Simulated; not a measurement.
**GaP: a line through a two-coordinate scan**

Aim: follow the energy of GaP (P6_3mc, No. 186; 4 atoms in the cell) along one coordinate, lattice constant a (and b), with the other held at lattice constant c = 6.572 Å.

Program: an electronic-structure code. Level of theory: DFT PBEsol, scalar-relativistic, plane waves, PAW. These are calculated values, not measurements.

18 further runs of the same task are left out: 18 set aside as unsound or not needed.

## 1. Starting point

Symmetry: P6_3mc, No. 186, hexagonal system. The conventional cell has a = 3.833 Å, b = 3.833 Å, c = 6.319 Å, α = 90.00°, β = 90.00°, γ = 120.00°. Ga (site symmetry 3m) is surrounded by 4 P at 2.35 to 2.36 Å. Around P (site symmetry 3m) lie 4 Ga at 2.35 to 2.36 Å.

As a file:

```
CELL_PARAMETERS angstrom
3.83313 0.00000 0.00000
-1.91657 3.31959 0.00000
0.00000 0.00000 6.31880
ATOMIC_POSITIONS crystal
Ga 0.66667 0.33333 0.50006
Ga 0.33333 0.66667 0.00006
P 0.66667 0.33333 0.87394
P 0.33333 0.66667 0.37394
```

It goes back to an entry of the Materials Project, which need not be the stable form.

It is the result of an earlier relaxation at this level (volume 20.10 Å³/atom; gap on the mesh: 1.29 eV).

## 2. What is varied

The energy is mapped over the lattice constants a and c of the conventional cell.

- lattice constant a (and b): 7 values from 3.718 to 3.948 Å
- lattice constant c: 7 values from 5.561 to 7.077 Å

Nothing else is relaxed (fractional coordinates fixed). Energies count from the relaxed crystal. Points are written as (first, second).

## 3. The run at (3.718 Å, 6.572 Å)

Contents of input.yaml:

```yaml
crystal:
  lattice:
    - [3.7181, 0.0, 0.0]
    - [-1.85905, 3.2199690538, 0.0]
    - [0.0, 0.0, 6.5715]
  atoms:
    - { symbol: Ga, position: [0.6666666667, 0.3333333333, 0.5000605431] }
    - { symbol: Ga, position: [0.3333333333, 0.6666666667, 6.05431e-05] }
    - { symbol: P, position: [0.6666666667, 0.3333333333, 0.8739394569] }
    - { symbol: P, position: [0.3333333333, 0.6666666667, 0.3739394569] }
basis:
  ecutwfc: 420
kpoints:
  mp_grid: { grid: [9, 9, 4] }
hamiltonian:
  xc: pbesol
  pseudopotentials: { kind: paw, paw: { folder: soft_1 } }
scf:
  occupations: { method: gaussian, width: 0.05 }
output:
  forces: true
  stress: true
  eigenvalues: true
```

Run with:

```console
dft run input.yaml --threads 1 --pin off --max-ram 2048MiB --backend cpu --events-out ev --progress --plain --runs-dir out
```

The program printed (excerpt; [...] marks lines left out):

```text
Warning: <dir> the record states the generating functional pbe (its physics header spells it `PBE`), which answers neither for hamiltonian.xc's functional nor for the pbesol family's — results may be inconsistent (PPs are generated against a specific XC)
[...]
Warning: RAYON_NUM_THREADS=1 ignored (pool sized by the plan → 1); use --threads N
[...]
Pseudopotentials: kind: paw
Pseudopotential: Ga, paw, valence charge 13, recommended cutoff 420 eV (normal), <dir>
Pseudopotential: P, paw, valence charge 5, recommended cutoff 420 eV (normal), <dir>
Functional definition: PBEsol
[...]
Crystal: 4 atoms, lattice volume = 78.675 Å³
Basis set: ecut = 420 eV, 1545 PW (Γ), exchange–correlation on 50×50×90 points (8 copies of the dense FFT grid, shifted against one another)
Bands: 22, of which v1, the nominal top of the filled ones, is band 18 counted from 1 (17 counted from 0)
Symmetry: 12 space group operations
Space group: P63mc (ITA 186), of the structure as read, at distance tolerance 4.3e-5 Å
k-points: 36 of 324 (time reversal used)
[...]
SCF iter   1: F=—  HF=-8968.279345 eV  |F-HF|=—  |Δ(HF+E_count)|=         —  Δρ=4.61e-2  dr2=1.35e0  ethr=3.10e-3  ⟨swp⟩=6.9  Hψ=4206  notcnv=0
[...]
SCF iter   8: F=-8967.923246 eV  HF=-8967.923245 eV  |F-HF|=3.53e-8  |Δ(HF+E_count)|=   1.44e-6  Δρ=5.76e-6  dr2=2.75e-8  ethr=2.78e-10  ⟨swp⟩=7.8  Hψ=4027  notcnv=0
[...]
SCF converged after 8 iterations
Free energy (F): -8967.923246 eV
[...]
E sigma→0 (E₀):  -8967.923246 eV
Fermi energy:    8.208077 eV
[...]
--- Forces (eV/Å), atoms counted from 1 ---
  atom   1  Ga     0.00000000     0.00000000     0.52702168
  atom   2  Ga     0.00000000     0.00000000     0.52702168
  atom   3  P      0.00000000     0.00000000    -0.52704082
  atom   4  P      0.00000000     0.00000000    -0.52704082
[...]
--- Stress (GPa, compression-positive) ---
        6.969890       0.000000       0.000000
        0.000000       6.969890       0.000000
        0.000000       0.000000      -6.211581
  P = ⅓ Tr σ = 2.5761 GPa (25.761 kbar)
--- Band table (eV; the first three rows and the last of 36) ---
  k-point 0: bands = ["-7.3456", "-7.2775", "-7.2775", "-7.2699", "-7.2651", "-7.2651", "-7.1729", "-7.1729", "-7.1570", "-7.1570", "-5.4139", "-3.6433", "0.5500", "6.5072", "6.5072", "7.0282", "7.5372", "7.5372", "8.9255", "9.5053", "11.2172", "11.3714"]
[...]
```

Wall time 11 s (1 thread of Arm Neoverse N1, shared host); peak memory 0.31 GiB.

That is 41 meV/atom from the zero.

## 4. The run at (3.756 Å, 6.572 Å)

input.yaml, as its differences from that of step 3:

```diff
@@ -2,4 +2,4 @@
   lattice:
-    - [3.7181, 0.0, 0.0]
-    - [-1.85905, 3.2199690538, 0.0]
+    - [3.7565, 0.0, 0.0]
+    - [-1.87825, 3.2532244293, 0.0]
     - [0.0, 0.0, 6.5715]
```

Run with:

```console
dft run input.yaml --threads 1 --pin off --max-ram 2048MiB --backend cpu --events-out ev --progress --plain --runs-dir out
```

The program printed (excerpt; [...] marks lines left out):

```text
[...]
SCF converged after 8 iterations
Free energy (F): -8967.979434 eV
[...]
E sigma→0 (E₀):  -8967.979434 eV
Fermi energy:    7.941800 eV
[...]
--- Forces (eV/Å), atoms counted from 1 ---
  atom   1  Ga    -0.00000000     0.00000000     0.40694518
  atom   2  Ga     0.00000000    -0.00000000     0.40694518
  atom   3  P     -0.00000000    -0.00000000    -0.40695968
  atom   4  P      0.00000000     0.00000000    -0.40695968
[...]
--- Stress (GPa, compression-positive) ---
        4.107777       0.000000      -0.000000
        0.000000       4.107777      -0.000000
       -0.000000      -0.000000      -6.579552
  P = ⅓ Tr σ = 0.5453 GPa (5.453 kbar)
--- Band table (eV; the first three rows and the last of 36) ---
  k-point 0: bands = ["-7.5639", "-7.4986", "-7.4986", "-7.4925", "-7.4865", "-7.4865", "-7.4020", "-7.4020", "-7.3864", "-7.3864", "-5.5163", "-3.7498", "0.3994", "6.2130", "6.2130", "6.8160", "7.2507", "7.2507", "8.6422", "9.0670", "10.9049", "11.0578"]
[...]
```

Run time: 12 s. Hardware: 1 thread of Arm Neoverse N1, shared host; peak memory 0.31 GiB.

On the map this point reads 27 meV/atom.

## 5. The run at (3.833 Å, 6.572 Å)

input.yaml, as its differences from that of step 4:

```diff
@@ -2,4 +2,4 @@
   lattice:
-    - [3.7565, 0.0, 0.0]
-    - [-1.87825, 3.2532244293, 0.0]
+    - [3.8331308375, 0.0, 0.0]
+    - [-1.9165654187, 3.3195886813, 0.0]
     - [0.0, 0.0, 6.5715]
@@ -23 +23,5 @@
   eigenvalues: true
+  write_density: true
+  write_potential: true
+  elf: true
+  volumetric_format: npy
```

Run with:

```console
dft run input.yaml --threads 1 --pin off --max-ram 2048MiB --backend cpu --events-out ev --progress --plain --runs-dir out
```

The program printed (excerpt; [...] marks lines left out):

```text
[...]
SCF converged after 8 iterations
Free energy (F): -8968.012201 eV
[...]
E sigma→0 (E₀):  -8968.012201 eV
Fermi energy:    7.363332 eV
[...]
--- Forces (eV/Å), atoms counted from 1 ---
  atom   1  Ga     0.00000000    -0.00000000     0.21219653
  atom   2  Ga    -0.00000000     0.00000000     0.21219653
  atom   3  P      0.00000000     0.00000000    -0.21220432
  atom   4  P     -0.00000000     0.00000000    -0.21220432
[...]
--- Stress (GPa, compression-positive) ---
       -0.737601       0.000000       0.000000
        0.000000      -0.737601       0.000000
        0.000000       0.000000      -7.135684
  P = ⅓ Tr σ = -2.8703 GPa (-28.703 kbar)
--- Band table (eV; the first three rows and the last of 36) ---
  k-point 0: bands = ["-7.9887", "-7.9279", "-7.9279", "-7.9251", "-7.9164", "-7.9164", "-7.8454", "-7.8454", "-7.8305", "-7.8305", "-5.7129", "-3.9556", "0.1064", "5.6593", "5.6593", "6.3995", "6.7120", "6.7120", "8.0134", "8.2378", "10.3952", "10.4613"]
[...]
```

Run time: 17 s. Hardware: 1 thread of Arm Neoverse N1, shared host; peak memory 0.32 GiB.

Density in a lattice plane of the grid's cell (edges 3.83 and 6.57 Å, at 0.333 of the third edge), which holds Ga and P.

Ten even steps from '0' (0.03 e/Å³) to '9' (37.36 e/Å³):
```
00000000000000
00000000000000
00000000000000
00000000000000
00000000000000
00000000000000
00000000000000
00000000000000
00000000133000
00000000397100
00000000133000
00000000000000
00000000000000
00000000000000
00000000000000
00000000000000
00000000000000
00000000000000
00000000000000
00000000000000
```
Columns run along the first of these edges and rows up along the second, over one cell in 14 and 20 even steps from the bottom left corner. Atoms in the plane (fractional): Ga at (0.67, 0.50), P at (0.67, 0.87).

ELF in the same plane.

Values, 12 rows by 6 columns:
```
0.68 0.27 0.67 0.80 0.04 0.77
0.60 0.18 0.60 0.70 0.09 0.67
0.34 0.05 0.35 0.80 0.90 0.80
0.15 0.03 0.16 0.50 0.53 0.50
0.25 0.17 0.25 0.24 0.11 0.24
0.48 0.53 0.47 0.17 0.07 0.17
0.68 0.69 0.66 0.27 0.12 0.26
0.61 0.63 0.60 0.32 0.21 0.31
0.34 0.50 0.35 0.11 0.07 0.11
0.16 0.28 0.16 0.05 0.04 0.05
0.25 0.22 0.25 0.35 0.38 0.34
0.48 0.24 0.48 0.78 0.68 0.78
```
Columns run along the first of these edges and rows up along the second, over one cell in 6 and 12 even steps from the bottom left corner. Atoms in the plane (fractional): Ga at (0.67, 0.50), P at (0.67, 0.87).

Both are smooth fields of the valence electrons: close to the nuclei they are not physical.

Outside the cores ELF peaks at 0.91 on the P–Ga line, 0.8 Å from P; 0.91 in the shell around P, 0.8 Å from P.

That is 19 meV/atom from the zero.

## 6. Changed: xc pbe, ecutwfc left out

input.yaml, as its differences from that of step 5:

```diff
@@ -10,4 +10,2 @@
     - { symbol: P, position: [0.3333333333, 0.6666666667, 0.3739394569] }
-basis:
-  ecutwfc: 420
 kpoints:
@@ -15,3 +13,3 @@
 hamiltonian:
-  xc: pbesol
+  xc: pbe
   pseudopotentials: { kind: paw, paw: { folder: soft_1 } }
@@ -21,7 +19,3 @@
   forces: true
+  eigenvalues: true
   stress: true
-  eigenvalues: true
-  write_density: true
-  write_potential: true
-  elf: true
-  volumetric_format: npy
```

Run with:

```console
dft run input.yaml --threads 1 --pin off --max-ram 2048MiB --backend cpu --events-out ev --progress --plain --runs-dir out
```

The program printed (excerpt; [...] marks lines left out):

```text
Warning: RAYON_NUM_THREADS=1 ignored (pool sized by the plan → 1); use --threads N
[...]
[... 3 set-up lines as earlier in the session ...]
Functional definition: PBE
[...]
Crystal: 4 atoms, lattice volume = 83.619 Å³
Basis set: ecut = 420 eV, 1629 PW (Γ), exchange–correlation on 54×54×90 points (8 copies of the dense FFT grid, shifted against one another)
Bands: 22, of which v1, the nominal top of the filled ones, is band 18 counted from 1 (17 counted from 0)
[... 1 set-up line as earlier in the session ...]
Space group: P63mc (ITA 186), of the structure as read, at distance tolerance 4.4e-5 Å
k-points: 36 of 324 (time reversal used)
[...]
SCF iter   1: F=—  HF=-9079.342179 eV  |F-HF|=—  |Δ(HF+E_count)|=         —  Δρ=4.55e-2  dr2=1.40e0  ethr=3.10e-3  ⟨swp⟩=6.8  Hψ=4144  notcnv=0
[...]
SCF iter   8: F=-9079.045791 eV  HF=-9079.045791 eV  |F-HF|=7.34e-8  |Δ(HF+E_count)|=   4.54e-6  Δρ=5.97e-6  dr2=3.04e-8  ethr=2.78e-10  ⟨swp⟩=6.2  Hψ=4538  notcnv=0
[...]
SCF converged after 8 iterations
Free energy (F): -9079.045791 eV
[...]
E sigma→0 (E₀):  -9079.045791 eV
Fermi energy:    7.493073 eV
[...]
--- Forces (eV/Å), atoms counted from 1 ---
  atom   1  Ga     0.00000000     0.00000000     0.23447543
  atom   2  Ga    -0.00000000     0.00000000     0.23447543
  atom   3  P      0.00000000    -0.00000000    -0.23448995
  atom   4  P      0.00000000    -0.00000000    -0.23448995
[...]
--- Stress (GPa, compression-positive) ---
        2.226464       0.000000       0.000000
        0.000000       2.226464      -0.000000
        0.000000       0.000000      -4.339866
  P = ⅓ Tr σ = 0.0377 GPa (0.377 kbar)
--- Band table (eV; the first three rows and the last of 36) ---
[... band rows left out ...]
[...]
```

Run time: 12 s. Hardware: 1 thread of Arm Neoverse N1, shared host; peak memory 0.31 GiB.

```tsv
run	ending	energy change	pressure (GPa)	gap (eV)	force (eV/Å)	cycles	time
step 5	converged	-	-2.9	1.30	0.21	8	17 s
variant	converged	not comparable	0.0	1.38	0.23	8	12 s
```

A change of functional puts the total energy on another scale; the pressure goes from -2.9 to 0.0 GPa, the gap on the mesh goes from 1.30 to 1.38 eV and the largest force goes from 0.21 to 0.23 eV/Å. At this fixed cell a higher pressure means that this functional prefers a larger volume than the reference.

## 7. Point (3.872 Å, 6.572 Å)

input.yaml, as its differences from that of step 5:

```diff
@@ -2,4 +2,4 @@
   lattice:
-    - [3.8331308375, 0.0, 0.0]
-    - [-1.9165654187, 3.3195886813, 0.0]
+    - [3.8715, 0.0, 0.0]
+    - [-1.93575, 3.3528173508, 0.0]
     - [0.0, 0.0, 6.5715]
@@ -23,5 +23 @@
   eigenvalues: true
-  write_density: true
-  write_potential: true
-  elf: true
-  volumetric_format: npy
```

Run with:

```console
dft run input.yaml --threads 1 --pin off --max-ram 2048MiB --backend cpu --events-out ev --progress --plain --runs-dir out
```

The program printed (excerpt; [...] marks lines left out):

```text
Warning: <dir> the record states the generating functional pbe (its physics header spells it `PBE`), which answers neither for hamiltonian.xc's functional nor for the pbesol family's — results may be inconsistent (PPs are generated against a specific XC)
[...]
Warning: RAYON_NUM_THREADS=1 ignored (pool sized by the plan → 1); use --threads N
[...]
[... 4 set-up lines as earlier in the session ...]
[...]
Crystal: 4 atoms, lattice volume = 85.301 Å³
Basis set: ecut = 420 eV, 1677 PW (Γ), exchange–correlation on 54×54×90 points (8 copies of the dense FFT grid, shifted against one another)
Bands: 22, of which v1, the nominal top of the filled ones, is band 18 counted from 1 (17 counted from 0)
[... 2 set-up lines as earlier in the session ...]
k-points: 36 of 324 (time reversal used)
[...]
SCF iter   1: F=—  HF=-8968.289036 eV  |F-HF|=—  |Δ(HF+E_count)|=         —  Δρ=4.29e-2  dr2=1.20e0  ethr=3.10e-3  ⟨swp⟩=6.7  Hψ=4160  notcnv=0
[...]
SCF iter   8: F=-8967.993513 eV  HF=-8967.993513 eV  |F-HF|=3.16e-8  |Δ(HF+E_count)|=   2.05e-6  Δρ=4.88e-6  dr2=2.21e-8  ethr=2.78e-10  ⟨swp⟩=8.5  Hψ=4068  notcnv=0
[...]
SCF converged after 8 iterations
Free energy (F): -8967.993513 eV
[...]
E sigma→0 (E₀):  -8967.993513 eV
Fermi energy:    7.067185 eV
[...]
--- Forces (eV/Å), atoms counted from 1 ---
  atom   1  Ga     0.00000000     0.00000000     0.13435917
  atom   2  Ga     0.00000000    -0.00000000     0.13435917
  atom   3  P     -0.00000000    -0.00000000    -0.13436233
  atom   4  P     -0.00000000     0.00000000    -0.13436233
[...]
--- Stress (GPa, compression-positive) ---
       -2.778022       0.000000      -0.000000
        0.000000      -2.778022       0.000000
       -0.000000       0.000000      -7.338789
  P = ⅓ Tr σ = -4.2983 GPa (-42.983 kbar)
--- Band table (eV; the first three rows and the last of 36) ---
[... band rows left out ...]
[...]
```

Run time: 12 s. Hardware: 1 thread of Arm Neoverse N1, shared host; peak memory 0.32 GiB.

On the map this point reads 24 meV/atom.

## 8. Grid point (3.910 Å, 6.572 Å)

input.yaml, as its differences from that of step 7:

```diff
@@ -2,4 +2,4 @@
   lattice:
-    - [3.8715, 0.0, 0.0]
-    - [-1.93575, 3.3528173508, 0.0]
+    - [3.9098, 0.0, 0.0]
+    - [-1.9549, 3.3859861237, 0.0]
     - [0.0, 0.0, 6.5715]
```

Run with:

```console
dft run input.yaml --threads 1 --pin off --max-ram 2048MiB --backend cpu --events-out ev --progress --plain --runs-dir out
```

The program printed (excerpt; [...] marks lines left out):

```text
Warning: <dir> the record states the generating functional pbe (its physics header spells it `PBE`), which answers neither for hamiltonian.xc's functional nor for the pbesol family's — results may be inconsistent (PPs are generated against a specific XC)
[...]
Warning: RAYON_NUM_THREADS=1 ignored (pool sized by the plan → 1); use --threads N
[...]
[... 4 set-up lines as earlier in the session ...]
[...]
Crystal: 4 atoms, lattice volume = 86.997 Å³
Basis set: ecut = 420 eV, 1713 PW (Γ), exchange–correlation on 54×54×90 points (8 copies of the dense FFT grid, shifted against one another)
Bands: 22, of which v1, the nominal top of the filled ones, is band 18 counted from 1 (17 counted from 0)
[... 2 set-up lines as earlier in the session ...]
k-points: 36 of 324 (time reversal used)
[...]
SCF iter   1: F=—  HF=-8968.238448 eV  |F-HF|=—  |Δ(HF+E_count)|=         —  Δρ=4.22e-2  dr2=1.17e0  ethr=3.10e-3  ⟨swp⟩=6.7  Hψ=4144  notcnv=0
[...]
SCF iter   8: F=-8967.954329 eV  HF=-8967.954329 eV  |F-HF|=3.19e-8  |Δ(HF+E_count)|=   2.16e-6  Δρ=4.91e-6  dr2=2.17e-8  ethr=2.78e-10  ⟨swp⟩=8.7  Hψ=4041  notcnv=0
[...]
SCF converged after 8 iterations
Free energy (F): -8967.954329 eV
[...]
E sigma→0 (E₀):  -8967.954329 eV
Fermi energy:    6.772017 eV
[...]
--- Forces (eV/Å), atoms counted from 1 ---
  atom   1  Ga     0.00000000    -0.00000000     0.06806753
  atom   2  Ga    -0.00000000     0.00000000     0.06806753
  atom   3  P      0.00000000     0.00000000    -0.06806994
  atom   4  P      0.00000000    -0.00000000    -0.06806994
[...]
--- Stress (GPa, compression-positive) ---
       -4.587061       0.000000       0.000000
        0.000000      -4.587061       0.000000
        0.000000      -0.000000      -7.499373
  P = ⅓ Tr σ = -5.5578 GPa (-55.578 kbar)
--- Band table (eV; the first three rows and the last of 36) ---
[... band rows left out ...]
[...]
```

It took 12 s on 1 thread of Arm Neoverse N1, shared host; peak memory 0.32 GiB.

On the map this point reads 34 meV/atom.

## 9. Point (3.948 Å, 6.572 Å)

input.yaml, as its differences from that of step 8:

```diff
@@ -2,4 +2,4 @@
   lattice:
-    - [3.9098, 0.0, 0.0]
-    - [-1.9549, 3.3859861237, 0.0]
+    - [3.9481, 0.0, 0.0]
+    - [-1.97405, 3.4191548967, 0.0]
     - [0.0, 0.0, 6.5715]
```

Run with:

```console
dft run input.yaml --threads 1 --pin off --max-ram 2048MiB --backend cpu --events-out ev --progress --plain --runs-dir out
```

The program printed (excerpt; [...] marks lines left out):

```text
Warning: <dir> the record states the generating functional pbe (its physics header spells it `PBE`), which answers neither for hamiltonian.xc's functional nor for the pbesol family's — results may be inconsistent (PPs are generated against a specific XC)
[...]
Warning: RAYON_NUM_THREADS=1 ignored (pool sized by the plan → 1); use --threads N
[...]
[... 4 set-up lines as earlier in the session ...]
[...]
Crystal: 4 atoms, lattice volume = 88.710 Å³
Basis set: ecut = 420 eV, 1761 PW (Γ), exchange–correlation on 54×54×90 points (8 copies of the dense FFT grid, shifted against one another)
Bands: 22, of which v1, the nominal top of the filled ones, is band 18 counted from 1 (17 counted from 0)
[... 1 set-up line as earlier in the session ...]
Space group: P63mc (ITA 186), of the structure as read, at distance tolerance 4.5e-5 Å
k-points: 36 of 324 (time reversal used)
[...]
SCF iter   1: F=—  HF=-8968.170539 eV  |F-HF|=—  |Δ(HF+E_count)|=         —  Δρ=4.15e-2  dr2=1.14e0  ethr=3.10e-3  ⟨swp⟩=6.7  Hψ=4147  notcnv=0
[...]
SCF iter   8: F=-8967.896539 eV  HF=-8967.896539 eV  |F-HF|=3.24e-8  |Δ(HF+E_count)|=   2.23e-6  Δρ=4.83e-6  dr2=2.16e-8  ethr=2.78e-10  ⟨swp⟩=8.5  Hψ=4044  notcnv=0
[...]
SCF converged after 8 iterations
Free energy (F): -8967.896539 eV
[...]
E sigma→0 (E₀):  -8967.896539 eV
Fermi energy:    6.479301 eV
[...]
--- Forces (eV/Å), atoms counted from 1 ---
  atom   1  Ga     0.00000000     0.00000000     0.01203755
  atom   2  Ga     0.00000000    -0.00000000     0.01203755
  atom   3  P     -0.00000000    -0.00000000    -0.01204088
  atom   4  P     -0.00000000     0.00000000    -0.01204088
[...]
--- Stress (GPa, compression-positive) ---
       -6.187464       0.000000      -0.000000
        0.000000      -6.187464       0.000000
       -0.000000       0.000000      -7.622532
  P = ⅓ Tr σ = -6.6658 GPa (-66.658 kbar)
--- Band table (eV; the first three rows and the last of 36) ---
[... band rows left out ...]
[...]
```

Wall time 12 s (1 thread of Arm Neoverse N1, shared host); peak memory 0.32 GiB.

On the map this point reads 48 meV/atom.

## 10. What came out

| lattice constant a (and b) (Å) | step | energy (meV/atom) | slope (meV/atom per Å) | pressure (GPa) | band gap on the k-mesh (eV) | largest force on an atom (eV/Å) |
| --- | --- | --- | --- | --- | --- | --- |
| 3.718 | 3 | 41 | −460 | 2.6 | 1.34 | 0.53 |
| 3.756 | 4 | 27 | −274 | 0.5 | 1.39 | 0.41 |
| 3.795 | – | 20 | −104 | −1.3 | 1.36 | 0.30 |
| 3.833 | 5 | 19 | 50 | −2.9 | 1.30 | 0.21 |
| 3.872 | 7 | 24 | 191 | −4.3 | 1.22 | 0.13 |
| 3.910 | 8 | 34 | 319 | −5.6 | 1.12 | 0.07 |
| 3.948 | 9 | 48 | 434 | −6.7 | 1.00 | 0.01 |

Energies count from the relaxed crystal. Rows without a step come from runs not printed here or follow by symmetry. Slopes come from the forces (and the stress, where the cell changes), not from differences of energies.

```tsv
run	outcome
step 6, run with xc pbe, ecutwfc left out (against step 5)	converged; the pressure goes from -2.9 to 0.0 GPa; the gap on the mesh goes from 1.30 to 1.38 eV
```

**Reading.** The lowest point of the line is at 3.833 Å, 19 meV/atom from the zero. A fit to energies and slopes at the lowest point and its two neighbours puts the minimum at 3.8203 Å, with a curvature of about 4000 meV/atom per Å². The highest point computed, at 3.948 Å, lies 29 meV/atom above the lowest. This is one cut through a surface in two coordinates; the map's lowest point lies off it. The gap on the mesh closes on part of the grid.

These are semilocal Kohn-Sham gaps, which aren't the measured quantity. Such gaps usually fall short of the measured ones.
